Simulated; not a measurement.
# TePb2Se (R-3m): a series of runs, part 2 of 2

The steps go on from the part before.

## 8. Single point, LDA, 33.36 Å³/atom (volume scaled by 1.04)

File input.yaml:

```yaml
crystal:
  lattice:
    - [2.2766695751, 1.314435792, 7.4315206365]
    - [-2.2766695751, 1.314435792, 7.4315206365]
    - [0.0, -2.628871584, 7.4315206365]
  atoms:
    - { symbol: Pb, position: [0.25530263, 0.25530263, 0.25530263] }
    - { symbol: Pb, position: [0.74469737, 0.74469737, 0.74469737] }
    - { symbol: Te, position: [0.5, 0.5, 0.5] }
    - { symbol: Se, position: [0.0, 0.0, 0.0] }
hamiltonian:
  xc: lda
  pseudopotentials: { kind: paw }
kpoints:
  mp_grid: { grid: [7, 7, 7] }
scf:
  occupations: { method: fermi_dirac, width: 0.05 }
output:
  forces: true
  stress: true
  eigenvalues: true
```

Started as:

```console
$ dft run input.yaml --threads 2 --pin off --max-ram 5632MiB --backend cpu --events-out ev --progress --plain --runs-dir out
```

It took 8 s on 2 threads of Arm Neoverse V1, shared host; peak memory 0.49 GiB.

Results (log left out):

| Property | Result |
| --- | --- |
| Free energy | -35416.6864 eV |
| Pressure | -4.6 GPa |
| Largest force | 0.008 eV/Å |
| Band gap on the k mesh | 0.64 eV, direct |

Caveat: odd divisions of the mesh miss points on the zone boundary, where band edges often lie, so the gap on the mesh can be too wide; spin-orbit coupling is left out, which as a rule narrows the gap of such compounds by several tenths of an eV; the PAW data sets come from PBE, with cores solved anew for the run's functional, which leaves a small shift of forces and pressure.

## 9. Single point, LDA, 34.00 Å³/atom (volume scaled by 1.06)

Edit input.yaml of step 8 so:

```diff
@@ -2,5 +2,5 @@
   lattice:
-    - [2.2766695751, 1.314435792, 7.4315206365]
-    - [-2.2766695751, 1.314435792, 7.4315206365]
-    - [0.0, -2.628871584, 7.4315206365]
+    - [2.2911710461, 1.3228082202, 7.4788564391]
+    - [-2.2911710461, 1.3228082202, 7.4788564391]
+    - [0.0, -2.6456164405, 7.4788564391]
   atoms:
```

Potentials or basis: built-in PAW.

Started as:

```console
$ dft run input.yaml --threads 2 --pin off --max-ram 5632MiB --backend cpu --events-out ev --progress --plain --runs-dir out
```

Wall time 8.3 s (2 threads of Arm Neoverse V1, shared host); peak memory 0.49 GiB.

The run converged. Its results:

| Property | Result |
| --- | --- |
| Free energy | -35416.6088 eV |
| Pressure | -5.1 GPa |
| Band gap on the k mesh | 0.67 eV, direct |

Caveat: odd divisions of the mesh miss points on the zone boundary, where band edges often lie, so the gap on the mesh can be too wide; spin-orbit coupling is left out, which as a rule narrows the gap of such compounds by several tenths of an eV; the PAW data sets come from PBE, with cores solved anew for the run's functional, which leaves a small shift of forces and pressure.

## 10. Equation of state, LDA

Potentials or basis: built-in PAW.

No new run: the results of the series are fitted here.

What came out:

* Equilibrium volume: 29.90 Å³/atom (rough: see the caveat)
* Bulk modulus at fixed shape and positions: 53 GPa (rough)

Energy against volume, from the lowest point:
| volume (Å³/atom) | energy (meV/atom) |
| --- | --- |
| 30.151 | 0.00 |
| 30.793 | 3.85 |
| 31.434 | 11.57 |
| 32.076 | 22.76 |
| 32.717 | 37.02 |
| 33.359 | 54.01 |
| 34.000 | 73.42 |

Caveat: the minimum lies near or beyond the end of the volumes run; the cell was scaled at fixed shape and fractional positions, which overstates the stiffness of a crystal with free parameters, most of all of layers and chains. The run has no spin-orbit coupling, so splittings on Pb, Te are missing.

## 11. Band structure, r2SCAN

File input.yaml:

```yaml
crystal:
  lattice:
    - [2.2470990907, 1.2973632649, 7.3349964561]
    - [-2.2470990907, 1.2973632649, 7.3349964561]
    - [0.0, -2.5947265298, 7.3349964561]
  atoms:
    - { symbol: Pb, position: [0.25530263, 0.25530263, 0.25530263] }
    - { symbol: Pb, position: [0.74469737, 0.74469737, 0.74469737] }
    - { symbol: Te, position: [0.5, 0.5, 0.5] }
    - { symbol: Se, position: [0.0, 0.0, 0.0] }
hamiltonian:
  xc: r2scan
  pseudopotentials: { kind: paw }
kpoints:
  mp_grid: { grid: [7, 7, 7] }
  band_path:
    path:
      - [[0.0, 0.0, 0.0], [0.5, 0.0, 0.0], [0.5, 0.1875227195, -0.1875227195]]
      - [[0.8124772805, 0.5, 0.1875227195], [0.5, 0.5, 0.5], [0.0, 0.0, 0.0], [0.3437613597, 0.0, -0.3437613597]]
      - [[0.6562386403, 0.3437613597, 0.0], [0.5, 0.5, 0.0], [0.6562386403, 0.6562386403, 0.1875227195], [0.5, 0.5, 0.5]]
      - [[0.5, 0.0, 0.0], [0.8124772805, 0.3437613597, 0.3437613597]]
    npoints: 14
scf:
  occupations: { method: fermi_dirac, width: 0.05 }
  n_extra_bands: 10
output:
  forces: true
  stress: true
  eigenvalues: true
  fatbands: false
  write_density: true
  write_potential: true
  elf: true
  volumetric_format: npy
```

Started as:

```console
$ dft run input.yaml --threads 2 --pin off --max-ram 5632MiB --backend cpu --events-out ev --progress --plain --runs-dir out
```

Run time: 38 s. Hardware: 2 threads of Arm Neoverse V1, shared host; peak memory 0.96 GiB.

Results (log left out):

- Free energy: -36316.9872 eV
- Pressure: 0.0 GPa
- Largest force: 0.013 eV/Å
- Band gap on the k mesh: 0.94 eV, direct

Forces on the atoms (eV/Å):
```
Pb   0.000  0.000  0.013
Pb   0.000  0.000 -0.013
Te   0.000  0.000  0.000
Se   0.000  0.000  0.000
```

Levels at the corners of the path, in eV from the valence-band top:
| point | band 28 | band 29 | band 30 | band 31 | band 32 | band 33 |
| --- | --- | --- | --- | --- | --- | --- |
| Γ | -0.92 | -0.92 | 0.00 | 0.94 | 1.74 | 1.74 |
| L | -1.99 | -1.99 | -1.93 | 3.36 | 3.39 | 3.66 |
| B1 | -2.47 | -1.32 | -1.30 | 2.48 | 2.75 | 3.63 |
| B | -2.47 | -1.32 | -1.30 | 2.48 | 2.75 | 3.63 |
| Z | -1.04 | -0.91 | -0.78 | 2.36 | 2.68 | 2.86 |
| Γ | -0.92 | -0.92 | 0.00 | 0.94 | 1.74 | 1.74 |
| X | -2.17 | -1.81 | -0.63 | 1.82 | 3.22 | 3.45 |
| Q | -2.17 | -1.81 | -0.63 | 1.82 | 3.22 | 3.45 |
| F | -1.17 | -1.11 | 0.00 | 0.88 | 1.75 | 1.77 |
| P1 | -1.79 | -1.29 | -0.53 | 1.38 | 2.05 | 2.62 |
| Z | -1.04 | -0.91 | -0.78 | 2.36 | 2.68 | 2.86 |
| L | -1.99 | -1.99 | -1.93 | 3.36 | 3.39 | 3.66 |
| P | -1.79 | -1.29 | -0.53 | 1.38 | 2.05 | 2.62 |

Caveat: the k mesh misses the band edges, so the gap on the mesh is wider than the one along the path; spin-orbit coupling is left out, which as a rule narrows the gap of such compounds by several tenths of an eV; the PAW data sets come from PBE, with cores solved anew for the run's functional, which leaves a small shift of forces and pressure.

## 12. Overview

| task | level | cutoff (eV) | points for each segment of the path | gap on the mesh (eV) | pressure (GPa) | largest force (eV/Å) |
| --- | --- | --- | --- | --- | --- | --- |
| band structure | LDA | 420 | 14 | 0.56 | -3.2 | 0.02 |
| equation of state | LDA | 420 | - | - | - | - |
| band structure | r2SCAN | 500 | 14 | 0.94 | 0.0 | 0.01 |

Alike in all rows: potentials or basis built-in PAW; no spin polarisation; cell as given; k mesh 7 × 7 × 7; smearing fermi-dirac 0.05 eV.

Caveats: the k mesh misses the band edges, so the gap on the mesh is wider than the one along the path (some runs); spin-orbit coupling is left out, which as a rule narrows the gap of such compounds by several tenths of an eV (some runs); the PAW data sets come from PBE, with cores solved anew for the run's functional, which leaves a small shift of forces and pressure (some runs); the minimum lies near or beyond the end of the volumes run (some runs); the cell was scaled at fixed shape and fractional positions, which overstates the stiffness of a crystal with free parameters, most of all of layers and chains (some runs).

Absolute energies hang on the potentials; compare differences alone.
